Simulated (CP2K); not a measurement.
Here is a CP2K 2026.2 calculation.

The input mgsi_scf.inp:

```
&GLOBAL
  PROJECT mgsi_scf
  RUN_TYPE ENERGY_FORCE
  PRINT_LEVEL LOW
&END GLOBAL
&FORCE_EVAL
  METHOD QS
  STRESS_TENSOR ANALYTICAL
  &DFT
    BASIS_SET_FILE_NAME BASIS_MOLOPT_UZH
    POTENTIAL_FILE_NAME POTENTIAL_UZH
    &MGRID
      CUTOFF 1400
      REL_CUTOFF 60
      NGRIDS 5
    &END MGRID
    &QS
      METHOD GPW
      EPS_DEFAULT 1.0E-10
    &END QS
    &KPOINTS
      SCHEME MONKHORST-PACK 9 9 7
      GAMMA_CENTERED T
      SYMMETRY T
      SYMMETRY_BACKEND SPGLIB
    &END KPOINTS
    &SCF
      SCF_GUESS ATOMIC
      EPS_SCF 1.0E-6
      MAX_SCF 100
      ADDED_MOS 10
      CHOLESKY OFF
      EPS_EIGVAL 1.0E-7
      &DIAGONALIZATION ON
        ALGORITHM STANDARD
      &END DIAGONALIZATION
      &MIXING ON
        METHOD BROYDEN_MIXING
        ALPHA 0.4
        BETA 1.5
        NBUFFER 8
      &END MIXING
      &SMEAR ON
        METHOD FERMI_DIRAC
        ELECTRONIC_TEMPERATURE [K] 580.226
      &END SMEAR
    &END SCF
    &XC
      &XC_FUNCTIONAL PBE
      &END XC_FUNCTIONAL
    &END XC
    &PRINT
      &KPOINTS ON
      &END KPOINTS
      &MULLIKEN ON
      &END MULLIKEN
      &MO ON
        ENERGIES T
        OCCUPATION_NUMBERS T
        &EACH
          QS_SCF 0
        &END EACH
        ADD_LAST NUMERIC
      &END MO
      &LOWDIN ON
      &END LOWDIN
      &HIRSHFELD ON
        SHAPE_FUNCTION DENSITY
      &END HIRSHFELD
    &END PRINT
  &END DFT
  &SUBSYS
    &CELL
      A 2.9083940000 0.0000000000 0.0000000000
      B 0.0000000000 2.9083940000 0.0000000000
      C 0.0000000000 0.0000000000 4.1034270000
      PERIODIC XYZ
    &END CELL
    &COORD
      SCALED
      Si  0.5064680000 0.4804430000 0.4881030000
      Mg  -0.0043900000 0.0080500000 0.0030820000
    &END COORD
    &KIND Si
      BASIS_SET TZVP-MOLOPT-PBE-GTH-q4
      POTENTIAL GTH-PBE-q4
    &END KIND
    &KIND Mg
      BASIS_SET TZVP-MOLOPT-PBE-GTH-q10
      POTENTIAL GTH-PBE-q10
    &END KIND
    &PRINT
      &ATOMIC_COORDINATES ON
      &END ATOMIC_COORDINATES
      &CELL ON
      &END CELL
    &END PRINT
  &END SUBSYS
  &PRINT
    &FORCES ON
    &END FORCES
    &STRESS_TENSOR ON
    &END STRESS_TENSOR
  &END PRINT
&END FORCE_EVAL
```

Potentials or basis: POTENTIAL_UZH Si GTH-PBE-q4, Mg GTH-PBE-q10; TZVP-MOLOPT-PBE-GTH basis.

Run with:

```sh
$ OMP_NUM_THREADS=1 cp2k.psmp -i mgsi_scf.inp -o mgsi_scf.out
```

Question: Predict the Mulliken charges.

Answer: Si -0.46; Mg +0.46 e.

Question: Predict the band gap on the k mesh.

Answer: None (metal or under the smearing width).

Question: Estimate the pressure.

Answer: 1.0 GPa.

Question: What does it give for the Hirshfeld charges?

Answer: Si -0.15; Mg +0.15 e.

Stress tensor (GPa, compression positive):
```
 3.80 -0.08 -0.11
-0.08  3.73  0.29
-0.11  0.29 -4.47
```

Caveat: the magnetic or orbital state may not be the lowest; the basis of atomic orbitals isn't converged, which shifts pressures, moduli and gaps.

Timing: a run of the PBE single point behind this (2 atoms in its input) took 33 s on one thread of Arm Neoverse V2. The host was shared with other jobs, which can slow a run.
